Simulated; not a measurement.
# NbCd3: response to strain, part 2 of 2

NbCd3 is deformed so: equal xx and yy strain of +2 %. What stress and forces result, by LAPW, PAW and all-electron datasets made for the crystal?

DFT LDA; a database cell (COD). «Crystal datasets» are all-electron PAW datasets made for this crystal.

**5. All-electron PAW on datasets made for the crystal**

Input file input.yaml:

```yaml
crystal:
  lattice:
    - [4.2993, 0.0, 0.0]
    - [0.0, 4.2993, 0.0]
    - [0.0, 0.0, 4.215]
  atoms:
    - { symbol: Nb, position: [0.0, 0.0, 0.0] }
    - { symbol: Cd, position: [0.0, 0.5, 0.5] }
    - { symbol: Cd, position: [0.5, 0.0, 0.5] }
    - { symbol: Cd, position: [0.5, 0.5, 0.0] }
kpoints:
  mp_grid: { grid: [9, 9, 9] }
scf:
  occupations: { method: fermi_dirac, width: 0.08 }
hamiltonian:
  xc: lda
  pseudopotentials: { kind: all_electron, datasets: crystal }
output:
  forces: true
  stress: true
  eigenvalues: true
  efg: { contact_densities: true }
```

On the command line:

```sh
> dft run input.yaml --threads 1 --pin off --max-ram 4096MiB --backend cpu --events-out ev --progress --plain --runs-dir out
```

Standard output:

```text
hamiltonian.pseudopotentials.datasets: crystal makes datasets for this crystal and solves the spheres of its atoms anew in each pass: cutoff 260.0 eV, the density's 1040.0 eV; for an error of 0.50 meV an atom under PBE, 2.0 meV for the cell; an energy difference from a run of another recipe may be off by several times the error for the cell, under r2SCAN by more, where some 0.1 meV an atom stays at smaller errors; Nb in spheres of 1.376 Å, 13 of its electrons in bands; Cd in spheres of 1.376 Å, 20 of its electrons in bands
Nb, Cd: output.efg is read without spin–orbit coupling, which moves field gradients at and beside such atoms by some per cent and up to a factor of two; PAW files take it under magnetization.noncollinear and magnetization.spin_orbit
Engine: dft
Pseudopotentials: kind: all_electron
Pseudopotential: Nb, paw, valence charge 13, recommended cutoff 260 eV (normal), Koelling and Harmon's equation, gaussian nucleus
Pseudopotential: Cd, paw, valence charge 20, recommended cutoff 260 eV (normal), Koelling and Harmon's equation, gaussian nucleus
Functional definition: SPW92
  exchange = slater_x
  correlation = pw_c
Crystal: 4 atoms, lattice volume = 77.910 Å³
Basis set: ecut = 260 eV, 739 PW (Γ)
Bands: 44, of which v1, the nominal top of the filled ones, is band 37 counted from 1 (36 counted from 0)
Symmetry: 16 space group operations
Space group: P4/mmm (ITA 123), of the structure as read, at distance tolerance 4.3e-5 Å
k-points: 75 of 729
Non-local potential: Nb, projectors of the file, l = 0: 2, l = 1: 2, l = 2: 2
Non-local potential: Cd, projectors of the file, l = 0: 2, l = 1: 2, l = 2: 2
PAW form: soft (Blöchl's): semilocal exchange-correlation on the pseudo side does not see the compensation charge
PAW one-centre angular grid: Nb, 590 points (default); XC on its mesh's 1889 points in the sphere
PAW one-centre angular grid: Cd, 590 points (default); XC on its mesh's 1869 points in the sphere
Initial density: superposition of atomic densities (neutral atoms: chi_scale 0, normalization atom)
Initial wavefunctions: pseudopotential atomic-orbital guess
Functional: x = slater, c = lda
iter 1 solved again at ethr=4.55e-3 eV; its pass at ethr=1.00e-1 eV (dr2=3.32e0 eV) is discarded
SCF iter   1: F=—  HF=-560133.967236 eV  |F-HF|=—  |Δ(HF+E_count)|=         —  Δρ=5.74e-2  dr2=3.35e0  ethr=4.55e-3  ⟨swp⟩=2.8  Hψ=15564  notcnv=0
preconditioner: auto → Kerker (q_TF=auto, 2.699 Å⁻¹)  [metal: Δε(μ)=0.064 eV  Ē_g=10.219 eV  σ=0.080 eV  W_gap=0.19  n_scr=26 (ndim 8)  ℏωp=26.9 eV  f_vac=0.000  D(μ)=1.25/eV (n_scr^D=6)]
SCF iter   2: F=—  HF=-560133.227309 eV  |F-HF|=—  |Δ(HF+E_count)|=   7.40e-1  Δρ=3.21e-2  dr2=1.09e0  ethr=4.55e-3  ⟨swp⟩=2.0  Hψ=6600  notcnv=0
SCF iter   3: F=—  HF=-560132.870875 eV  |F-HF|=—  |Δ(HF+E_count)|=   3.56e-1  Δρ=1.26e-2  dr2=2.93e-1  ethr=1.49e-3  ⟨swp⟩=3.2  Hψ=7461  notcnv=0
SCF iter   4: F=—  HF=-560132.853046 eV  |F-HF|=—  |Δ(HF+E_count)|=   1.78e-2  Δρ=6.72e-3  dr2=7.54e-2  ethr=4.01e-4  ⟨swp⟩=2.6  Hψ=7385  notcnv=0  defer=2
SCF iter   5: F=—  HF=-560132.854624 eV  |F-HF|=—  |Δ(HF+E_count)|=   1.58e-3  Δρ=2.73e-3  dr2=9.16e-3  ethr=1.03e-4  ⟨swp⟩=3.1  Hψ=6600  notcnv=0  defer=1
SCF iter   6: F=—  HF=-560132.858204 eV  |F-HF|=—  |Δ(HF+E_count)|=   3.58e-3  Δρ=1.42e-3  dr2=2.20e-3  ethr=1.25e-5  ⟨swp⟩=3.0  Hψ=6917  notcnv=0
SCF iter   7: F=—  HF=-560132.857500 eV  |F-HF|=—  |Δ(HF+E_count)|=   7.04e-4  Δρ=5.59e-4  dr2=5.48e-4  ethr=3.01e-6  ⟨swp⟩=3.0  Hψ=7096  notcnv=0
SCF iter   8: F=—  HF=-560132.857427 eV  |F-HF|=—  |Δ(HF+E_count)|=   7.20e-5  Δρ=2.33e-4  dr2=5.69e-5  ethr=7.51e-7  ⟨swp⟩=3.0  Hψ=6696  notcnv=0
SCF iter   9: F=—  HF=-560132.857417 eV  |F-HF|=—  |Δ(HF+E_count)|=   1.09e-5  Δρ=8.51e-5  dr2=1.29e-5  ethr=7.80e-8  ⟨swp⟩=3.0  Hψ=6559  notcnv=0
SCF iter  10: F=—  HF=-560132.857415 eV  |F-HF|=—  |Δ(HF+E_count)|=   2.01e-6  Δρ=3.72e-5  dr2=1.67e-6  ethr=1.77e-8  ⟨swp⟩=3.0  Hψ=6493  notcnv=0
SCF iter  11: F=—  HF=-560132.857414 eV  |F-HF|=—  |Δ(HF+E_count)|=   4.57e-7  Δρ=1.73e-5  dr2=3.71e-7  ethr=2.28e-9  ⟨swp⟩=3.0  Hψ=7284  notcnv=0
iter 12 solved again at ethr=4.68e-11 eV; its pass at ethr=5.08e-10 eV (dr2=3.41e-8 eV) is discarded
SCF iter  12: F=-560132.857414 eV  HF=-560132.857414 eV  |F-HF|=1.48e-8  |Δ(HF+E_count)|=   8.10e-8  Δρ=5.75e-6  dr2=3.41e-8  ethr=4.68e-11  ⟨swp⟩=2.0  Hψ=12443  notcnv=0
SCF 1 converged in 12 iterations: F = -560132.857407 eV  dr2 = 3.41e-8
  Residual-converged pass: ⟨swp⟩=1.9  Hψ=3446  notcnv=0  max |occ|·‖R‖ = 6.6e-6 eV (tolerance 6.7e-6 eV)  dr2=3.41e-8  dr2_onsite=1.10e-8  max |Δocc| = 1.6e-10
SCF converged after 12 iterations
Free energy (F): -560132.857407 eV
Harris-Foulkes:  -560132.857407 eV  (|F-HF|=1.48e-8)
Internal energy: -560132.822018 eV  (E = F + TS)
E sigma→0 (E₀):  -560132.839712 eV
Entropy (-TS):   -0.035389 eV (-8.847 meV/atom)
Past the cutoff: the bands carry plane waves up to 1.75 times it, of which those up to 1.5 times it add -0.000344 eV an atom, each by itself; the spheres take 0.000589 eV an atom off the energy for waves past 1.75 times it
By the cutoff:   a pressure is off by up to 0.010 GPa (1.2 times the spheres' own share and the shells' term, over an atom's volume, and 0.004 GPa: a bound that held against runs at twice the plane waves)
Past the cutoffs: a stress includes -0.0008 GPa for waves and charges beyond them, in addition to the slope of what the spheres take
In the spheres:  the bands' charges fall short by 1.5e-6 e at most (sound up to 1e-3)
Fermi energy:    17.244333 eV
--- Per-component energies (eV) ---
  The terms above E_closure are by the made datasets' own strengths, without shells solved beside the bands.
--- Forces (eV/Å), atoms counted from 1 ---
  atom   1  Nb    -0.00000000    -0.00000000     0.00000000
  atom   2  Cd    -0.00000000    -0.00000000     0.00000000
  atom   3  Cd     0.00000000     0.00000000     0.00000000
  atom   4  Cd    -0.00000000    -0.00000000     0.00000000
  max |Σ_I F_I| component: 1.55e-28 eV/Å
--- Stress (GPa, compression-positive) ---
       -6.874648       0.000000       0.000000
        0.000000      -6.874648       0.000000
        0.000000       0.000000      -5.622249
  P = ⅓ Tr σ = -6.4572 GPa (-64.572 kbar)
--- PAW observables at the nuclei: V_zz in 10²¹ V/m², potentials from the cell's mean, atoms counted from 1 ---
  atom   1  Nb V_zz =    -0.835058   η = 0.0000   by run symmetry: allowed
            electrostatic potential = -6137.669606 V   contact ρ = 538602.649071 e/Å³
  atom   2  Cd V_zz =   +11.230268   η = 0.0326   by run symmetry: allowed
            electrostatic potential = -7708.444581 V   contact ρ = 1031721.423943 e/Å³
  atom   3  Cd V_zz =   +11.230268   η = 0.0326   by run symmetry: allowed
            electrostatic potential = -7708.444581 V   contact ρ = 1031721.423942 e/Å³
  atom   4  Cd V_zz =   +11.327786   η = 0.0000   by run symmetry: allowed
            electrostatic potential = -7708.414571 V   contact ρ = 1031720.874478 e/Å³
--- Band table (eV; the first three rows and the last of 75) ---
  k-point 0: bands = ["-84.9441", "-84.9186", "-84.9158", "-46.1172", "-46.0939", "-46.0939", "-46.0586", "-46.0586", "-46.0415", "-46.0402", "-46.0360", "-46.0360", "-37.5749", "-13.6762", "-13.6762", "-13.6597", "7.7682", "7.9640", "7.9640", "7.9924", "8.2217", "8.2552", "8.7916", "8.9292", "8.9292", "8.9556", "9.2991", "9.3323", "9.6712", "9.7523", "9.7806", "9.7806", "16.2151", "16.3648", "17.3695", "17.3695", "17.6560", "18.4159", "18.4822", "18.4822"]
  k-point 1: bands = ["-84.9441", "-84.9186", "-84.9158", "-46.1166", "-46.0931", "-46.0931", "-46.0593", "-46.0593", "-46.0415", "-46.0409", "-46.0360", "-46.0360", "-37.5748", "-13.6763", "-13.6763", "-13.6622", "7.8126", "8.0035", "8.0035", "8.0102", "8.2657", "8.2799", "8.9075", "8.9370", "8.9376", "8.9376", "9.3017", "9.3053", "9.6435", "9.7087", "9.7087", "9.7524", "15.7780", "16.2350", "17.1822", "17.1822", "17.7457", "18.4056", "18.7543", "18.7543"]
  k-point 2: bands = ["-84.9440", "-84.9187", "-84.9158", "-46.1150", "-46.0909", "-46.0909", "-46.0615", "-46.0615", "-46.0426", "-46.0416", "-46.0361", "-46.0361", "-37.5746", "-13.6765", "-13.6765", "-13.6688", "7.9348", "8.0589", "8.1196", "8.1196", "8.3423", "8.3881", "8.8862", "8.9562", "8.9562", "9.1036", "9.3068", "9.3833", "9.5161", "9.5161", "9.5645", "9.7526", "14.5449", "16.2912", "16.8382", "16.8382", "17.9254", "18.3796", "19.3822", "19.3822"]
  k-point 74: bands = ["-84.9439", "-84.9173", "-84.9173", "-46.1287", "-46.0793", "-46.0759", "-46.0759", "-46.0671", "-46.0546", "-46.0353", "-46.0352", "-46.0252", "-37.5736", "-13.6874", "-13.6872", "-13.6746", "8.0947", "8.1096", "8.1331", "8.1545", "8.5672", "8.6206", "8.6466", "8.9383", "8.9851", "8.9983", "9.0971", "9.1272", "9.6154", "9.6263", "9.6727", "13.9232", "14.7632", "14.8274", "15.6210", "16.1422", "16.1794", "16.2213", "18.7256", "18.7767"]
```

It took 61 s on 1 thread of Intel Xeon Platinum 8259CL at 2.50GHz (Skylake/Cascade Lake), shared host; peak memory 0.98 GiB.

Read from it: pressure -6.46 GPa; no gap; Vzz Nb1 -0.84 (η = 0.00), Cd2 11.23 (η = 0.03), Cd4 11.33 (η = 0.00) (10²¹ V/m²).

**6. Stress and forces compared**

Stress (GPa, compression positive):

```csv
method,xx,yy,zz,yz,xz,xy
LAPW,-6.88,-6.88,-5.62,0.00,0.00,0.00
PAW,-6.88,-6.88,-5.63,0.00,0.00,0.00
crystal datasets,-6.87,-6.87,-5.62,0.00,0.00,0.00
```

| method | pressure (GPa) | Vzz Nb1 (10²¹ V/m²) | Vzz Cd2 (10²¹ V/m²) | Vzz Cd4 (10²¹ V/m²) | SCF cycles, all passes |
| --- | --- | --- | --- | --- | --- |
| LAPW | -6.46 | – | – | – | 12 |
| PAW | -6.46 | -0.81 | 10.89 | 11.00 | 7 |
| crystal datasets | -6.46 | -0.84 | 11.23 | 11.33 | 12 |

**7. Results**

The summary covers parts 1 to 2.

| quantity | value |
| --- | --- |
| pressure | LAPW -6.46, PAW -6.46, crystal datasets -6.46 GPa |
| largest shear or deviatoric stress (LAPW) | 0.83 GPa |

What this shows: The largest part of the stress beyond the pressure is 0.83 GPa in size, in the zz component; the atoms are carried along and not relaxed. No run of the undeformed cell stands beside it, so the pressure holds what the given cell had before the change. PAW: stress within 0.01 GPa of LAPW. Crystal datasets: stress within 0.01 GPa of LAPW.
